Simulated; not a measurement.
# NbRh: bonding charge in real space, part 2 of 2

For NbRh at its listed geometry, this session asks how the density differs from that of free atoms, which states sit where, where a hole goes, how compression changes the bonding charge and how the density follows a moved atom.

DFT PBE, scalar-relativistic, plane waves, PAW. Earlier steps stand in the parts before.

## 6. The cell at 85 % of its volume

Fractional coordinates and the k mesh are kept.

The input, input.yaml:

```yaml
crystal:
  lattice:
    - [4.2721797497, 0.0, 0.0]
    - [0.0, 2.6646655512, 0.0]
    - [0.0, 0.0, 4.5544656844]
  atoms:
    - { symbol: Nb, position: [0.25, 0.0, 0.182] }
    - { symbol: Nb, position: [0.75, 0.0, 0.818] }
    - { symbol: Rh, position: [0.25, 0.5, 0.672] }
    - { symbol: Rh, position: [0.75, 0.5, 0.328] }
basis:
  ecutwfc: 420
  fft_grid_basis: typed
kpoints:
  mp_grid: { grid: [8, 12, 8] }
hamiltonian:
  xc: pbe
  pseudopotentials: { kind: paw }
scf:
  occupations: { method: gaussian, width: 0.05 }
output:
  forces: true
  stress: true
  eigenvalues: true
  bader: true
  write_density: true
  volumetric_format: npy
  elf: true
```

Command:

```
$ dft run input.yaml --threads 1 --pin off --max-ram 2560MiB --backend cpu --events-out ev --progress --plain --runs-dir out
```

The program printed, shortened:

```text
Warning: RAYON_NUM_THREADS=1 ignored (pool sized by the plan → 1); use --threads N
[...]
Pseudopotentials: kind: paw
Pseudopotential: Nb, paw, valence charge 13, recommended cutoff 420 eV (normal), Nb.paw
Pseudopotential: Rh, paw, valence charge 17, recommended cutoff 420 eV (normal), Rh.paw
Functional definition: PBE
[...]
Crystal: 4 atoms, lattice volume = 51.848 Å³
Basis set: ecut = 420 eV, 1033 PW (Γ), exchange–correlation on 60×36×64 points (8 copies of the dense FFT grid, shifted against one another)
Bands: 36, of which v1, the nominal top of the filled ones, is band 30 counted from 1 (29 counted from 0)
Symmetry: 8 space group operations
Space group: Pmma (ITA 51), of the structure as read, at distance tolerance 3.7e-5 Å
k-points: 175 of 768
[...]
SCF iter   1: F=—  HF=-21909.704650 eV  |F-HF|=—  |Δ(HF+E_count)|=         —  Δρ=8.23e-3  dr2=1.82e-2  ethr=1.77e-3  ⟨swp⟩=5.5  Hψ=22067  notcnv=0
[...]
SCF converged after 6 iterations
Free energy (F): -21909.704778 eV
[...]
E sigma→0 (E₀):  -21909.701847 eV
Entropy (-TS):   -0.005861 eV (-1.465 meV/atom)
Fermi energy:    25.284701 eV
[...]
--- Forces (eV/Å), atoms counted from 1 ---
  atom   1  Nb     0.00000000     0.00000000    -0.13370394
  atom   2  Nb     0.00000000     0.00000000     0.13370394
  atom   3  Rh     0.00000000     0.00000000     0.97186029
  atom   4  Rh     0.00000000     0.00000000    -0.97186029
[...]
--- Stress (GPa, compression-positive) ---
       68.953647       0.000000       0.000000
        0.000000      65.875331       0.000000
        0.000000       0.000000      75.461922
  P = ⅓ Tr σ = 70.0970 GPa (700.970 kbar)
--- Band table (eV; the first three rows and the last of 175) ---
[...]
--- Bader charges: 4 sites ---
  site symbol  charge [e]  shift [e]
     0     Nb      0.9202     0.0009
     1     Nb      0.9202     0.0009
     2     Rh     -0.9202     0.0009
     3     Rh     -0.9202     0.0009
  estimated error of the sums over rays = 7.6e-4 e
```

Run time: 75 s. Hardware: 1 thread of Arm Neoverse N1, shared host; peak memory 0.48 GiB.

Deformation density at this volume.

Deformation density in a lattice plane of the grid's cell (edges 2.66 and 4.55 Å, at 0.250 of the third edge), which holds Nb and Rh.

Ten even steps from '0' (-326.83 × 10⁻³ e/Å³) to '9' (81.88 × 10⁻³ e/Å³):
```
77788999998877
88999988899998
99998766678999
99877665667789
99754686864579
98630254520368
98630254520368
99754675764579
99877754577789
99998876788999
88899998999988
66788999998876
55567899987655
76456899986546
98656799976568
89866789876689
89877789877789
87666788876667
55456788876545
45567899987655
```
Columns run along the first of these edges and rows up along the second, over one cell in 14 and 20 even steps from the bottom left corner. Atoms in the plane (fractional): Nb at (0.00, 0.18), Rh at (0.50, 0.67).

Nb–Rh (2.60 Å): Δρ is +0.05 e/Å³ at the midpoint. Rh–Rh (2.65 Å): Δρ is +0.04 e/Å³ at the midpoint. Nb–Nb (2.66 Å): Δρ is +0.05 e/Å³ at the midpoint. The rearranged charge, half the integral of |Δρ|, is about 0.34 e an atom. Bader charges: Nb +0.92 and Rh −0.92 e.

## 7. Moving Nb2 by 0.15 Å

The shift is (-0.080, 0.075, -0.102) Å; all periodic copies of the atom move with it.

The input, input.yaml:

```yaml
crystal:
  lattice:
    - [4.51, 0.0, 0.0]
    - [0.0, 2.813, 0.0]
    - [0.0, 0.0, 4.808]
  atoms:
    - { symbol: Nb, position: [0.25, 0.0, 0.182] }
    - { symbol: Nb, position: [0.7322198063, 0.0266268517, 0.7967287804] }
    - { symbol: Rh, position: [0.25, 0.5, 0.672] }
    - { symbol: Rh, position: [0.75, 0.5, 0.328] }
basis:
  ecutwfc: 420
  fft_grid_basis: typed
kpoints:
  mp_grid: { grid: [8, 12, 8] }
hamiltonian:
  xc: pbe
  pseudopotentials: { kind: paw }
scf:
  occupations: { method: gaussian, width: 0.05 }
output:
  forces: true
  stress: true
  eigenvalues: true
  bader: true
  write_density: true
  volumetric_format: npy
```

Command:

```
$ dft run input.yaml --threads 1 --pin off --max-ram 2560MiB --backend cpu --events-out ev --progress --plain --runs-dir out
```

The program printed:

```text
Warning: RAYON_NUM_THREADS=1 ignored (pool sized by the plan → 1); use --threads N
[... 9 set-up lines as earlier in the session ...]
Crystal: 4 atoms, lattice volume = 60.997 Å³
Basis set: ecut = 420 eV, 1183 PW (Γ), exchange–correlation on 64×40×72 points (8 copies of the dense FFT grid, shifted against one another)
Bands: 36, of which v1, the nominal top of the filled ones, is band 30 counted from 1 (29 counted from 0)
Symmetry: 1 space group operations
Space group: P1 (ITA 1), of the structure as read, at distance tolerance 3.9e-5 Å
k-points: 388 of 768 (time reversal used)
[... 5 set-up lines as earlier in the session ...]
Initial density: superposition of atomic densities (neutral atoms: chi_scale 0, normalization atom), corrected by the library's trained network
[... 2 set-up lines as earlier in the session ...]
SCF iter   1: F=—  HF=-21911.738197 eV  |F-HF|=—  |Δ(HF+E_count)|=         —  Δρ=1.12e-2  dr2=1.15e-1  ethr=1.77e-3  ⟨swp⟩=5.4  Hψ=45929  notcnv=0
preconditioner: auto → Kerker (q_TF=auto, 2.721 Å⁻¹)  [metal: Δε(μ)=0.001 eV  Ē_g=4.749 eV  σ=0.050 eV  W_gap=0.01  n_scr=20 (ndim 8)  ℏωp=25.2 eV  f_vac=0.000  D(μ)=5.10/eV (n_scr^D=66)]
SCF iter   2: F=—  HF=-21911.730148 eV  |F-HF|=—  |Δ(HF+E_count)|=   8.05e-3  Δρ=4.92e-3  dr2=2.09e-2  ethr=1.91e-4  ⟨swp⟩=1.9  Hψ=17816  notcnv=0  defer=159
SCF iter   3: F=—  HF=-21911.728513 eV  |F-HF|=—  |Δ(HF+E_count)|=   1.64e-3  Δρ=1.05e-3  dr2=6.55e-4  ethr=3.48e-5  ⟨swp⟩=1.7  Hψ=14771  notcnv=0  defer=159
SCF iter   4: F=—  HF=-21911.728492 eV  |F-HF|=—  |Δ(HF+E_count)|=   2.01e-5  Δρ=1.80e-4  dr2=1.63e-5  ethr=1.09e-6  ⟨swp⟩=2.1  Hψ=18436  notcnv=0  defer=159
SCF iter   5: F=—  HF=-21911.728527 eV  |F-HF|=—  |Δ(HF+E_count)|=   3.41e-5  Δρ=5.56e-5  dr2=1.63e-6  ethr=2.71e-8  ⟨swp⟩=2.1  Hψ=25038  notcnv=0  defer=159
SCF iter   6: F=—  HF=-21911.728526 eV  |F-HF|=—  |Δ(HF+E_count)|=   1.60e-7  Δρ=1.74e-5  dr2=1.61e-7  ethr=2.72e-9  ⟨swp⟩=2.0  Hψ=18350  notcnv=0  defer=159
SCF iter   7: F=-21911.728526 eV  HF=-21911.728526 eV  |F-HF|=8.53e-9  |Δ(HF+E_count)|=   9.01e-9  Δρ=5.10e-6  dr2=1.31e-8  ethr=1.67e-10  ⟨swp⟩=6.0  Hψ=43864  notcnv=0
SCF 1 converged in 7 iterations: F = -21911.728526 eV  dr2 = 1.31e-8
SCF converged after 7 iterations
Free energy (F): -21911.728526 eV
Harris-Foulkes:  -21911.728526 eV  (|F-HF|=8.53e-9)
Internal energy: -21911.721703 eV  (E = F + TS)
E sigma→0 (E₀):  -21911.725115 eV
Entropy (-TS):   -0.006823 eV (-1.706 meV/atom)
Fermi energy:    20.945697 eV
--- Per-component energies (eV) ---
  E_band       = -284.742147
  E_kinetic    = 1944.114097
  E_local      = -4766.268570  (includes V_loc(G=0)·N_el)
  E_nonlocal   = 947.102593
  E_hartree    = 1668.082618
  E_xc         = -798.695516
  E_vxc        = -988.163344  (∫ρ·V_xc dr)
  E_paw        = -13320.584014  (= ΣΔE_a)
  E_vpaw       = -757.699246  (= ΣTr[D̂ρ^β])
  E_aug_tail   = 0.001787  (compensation charges beyond the density's cutoff)
  E_ewald      = -7585.474699
  E_smearing   = -0.006823  (= −TS)
  E_closure    = 0.000000  (closes the sum)
  Σ components = -21911.728526   (vs F -21911.728526, Δ=0.00e0)
--- Forces (eV/Å), atoms counted from 1 ---
  atom   1  Nb    -0.20422479    -0.17651365     0.14526181
  atom   2  Nb     0.64494044    -0.19794347     0.60068957
  atom   3  Rh    -0.56859699     0.18674485     0.59654385
  atom   4  Rh     0.12790569     0.18771451    -1.34247976
  max |Σ_I F_I| component: 2.43e-5 eV/Å
--- Stress (GPa, compression-positive) ---
       10.516743      -0.072112       0.080187
       -0.072112       9.783771      -1.484788
        0.080186      -1.484787      14.753369
  P = ⅓ Tr σ = 11.6846 GPa (116.846 kbar)
--- Band table (eV; the first three rows and the last of 388) ---
  k-point 0: bands = ["-57.6123", "-57.5643", "-33.9046", "-33.8150", "-25.6084", "-25.5512", "-25.4684", "-25.4162", "-25.3871", "-25.3388", "-10.2172", "-10.1203", "-9.8460", "-9.7324", "-9.4011", "-9.3327", "13.7797", "15.5589", "15.6745", "15.8961", "16.1639", "18.3491", "18.4620", "18.5964", "19.2700", "19.2981", "19.4318", "19.5913", "20.3584", "20.7572", "20.9626", "21.3340", "22.4312", "23.9385", "24.4638", "24.6372"]
  k-point 1: bands = ["-57.6123", "-57.5643", "-33.9049", "-33.8154", "-25.6080", "-25.5498", "-25.4674", "-25.4165", "-25.3870", "-25.3389", "-10.2162", "-10.1187", "-9.8554", "-9.7352", "-9.4016", "-9.3329", "13.9240", "15.6333", "15.7541", "15.9986", "16.1820", "18.3728", "18.4076", "18.6762", "19.2438", "19.3330", "19.3578", "19.5572", "20.3013", "20.6206", "20.7884", "21.2379", "21.9662", "24.3285", "24.4905", "24.6913"]
  k-point 2: bands = ["-57.6122", "-57.5643", "-33.9055", "-33.8165", "-25.6070", "-25.5462", "-25.4650", "-25.4173", "-25.3868", "-25.3389", "-10.2137", "-10.1140", "-9.8791", "-9.7418", "-9.4031", "-9.3333", "14.3328", "15.7922", "15.9847", "16.2220", "16.2894", "18.1857", "18.4505", "18.8875", "19.0266", "19.2136", "19.4347", "19.5102", "20.1124", "20.1789", "20.5465", "20.9427", "21.5345", "23.8262", "23.9350", "24.3634"]
  k-point 387: bands = ["-57.5876", "-57.5460", "-33.7438", "-33.7225", "-25.6389", "-25.5977", "-25.5797", "-25.5419", "-25.4196", "-25.3911", "-10.4179", "-10.3915", "-10.1069", "-10.0503", "-9.6765", "-9.6176", "15.5758", "15.6355", "15.6769", "15.7351", "16.9502", "17.0020", "17.1406", "17.2021", "19.7997", "19.9526", "21.5173", "21.5829", "21.8141", "22.2276", "22.6887", "22.8256", "22.9436", "23.1326", "24.6478", "24.8299"]
--- Bader charges: 4 sites ---
  site symbol  charge [e]  shift [e]
     0     Nb      0.9686     0.0003
     1     Nb      0.9802     0.0005
     2     Rh     -0.9778     0.0004
     3     Rh     -0.9710     0.0004
  estimated error of the sums over rays = 7.4e-4 e
```

It took 2.7 min on 1 thread of Arm Neoverse N1, shared host; peak memory 0.78 GiB.

Change of the density less the rigid motion of the neutral atom's own density.

About 0.19 e is rearranged in the cell. The largest gain outside the cores, 0.05 e/Å³, lies at the edge of the Nb core regions, and the largest loss, 0.05 e/Å³, at the edge of the Nb core regions.

The force on it changes by 1.12 eV/Å along the move, against it: a stiffness of about 7.5 eV/Å² for this sublattice shift.

## 8. Results

This closing draws on all 2 parts.

| quantity | value |
| --- | --- |
| gap on the mesh | none (metal) |
| pressure | 10.1 GPa |
| Bader charges | Nb +0.95, Rh -0.95 e |
| the states at the Fermi level | Nb 4d (65 %) and Rh 4d (25 %) |
| at 85 % volume | 70.1 GPa, gap none (metal), Bader Nb +0.92, Rh -0.92 e |
| stiffness against the shift of Nb2 | 7.5 eV/Å² |

In space (atomic cells sized by Bader volumes, not orbital character) the change of density that the hole brings, screening included, divides as Nb about 50 % and Rh about 50 %; this need not match the band edge's orbital character. Nb–Rh goes from 2.74 to 2.60 Å with the volume, and the deformation density at its midpoint from +0.04 to +0.05 e/Å³.
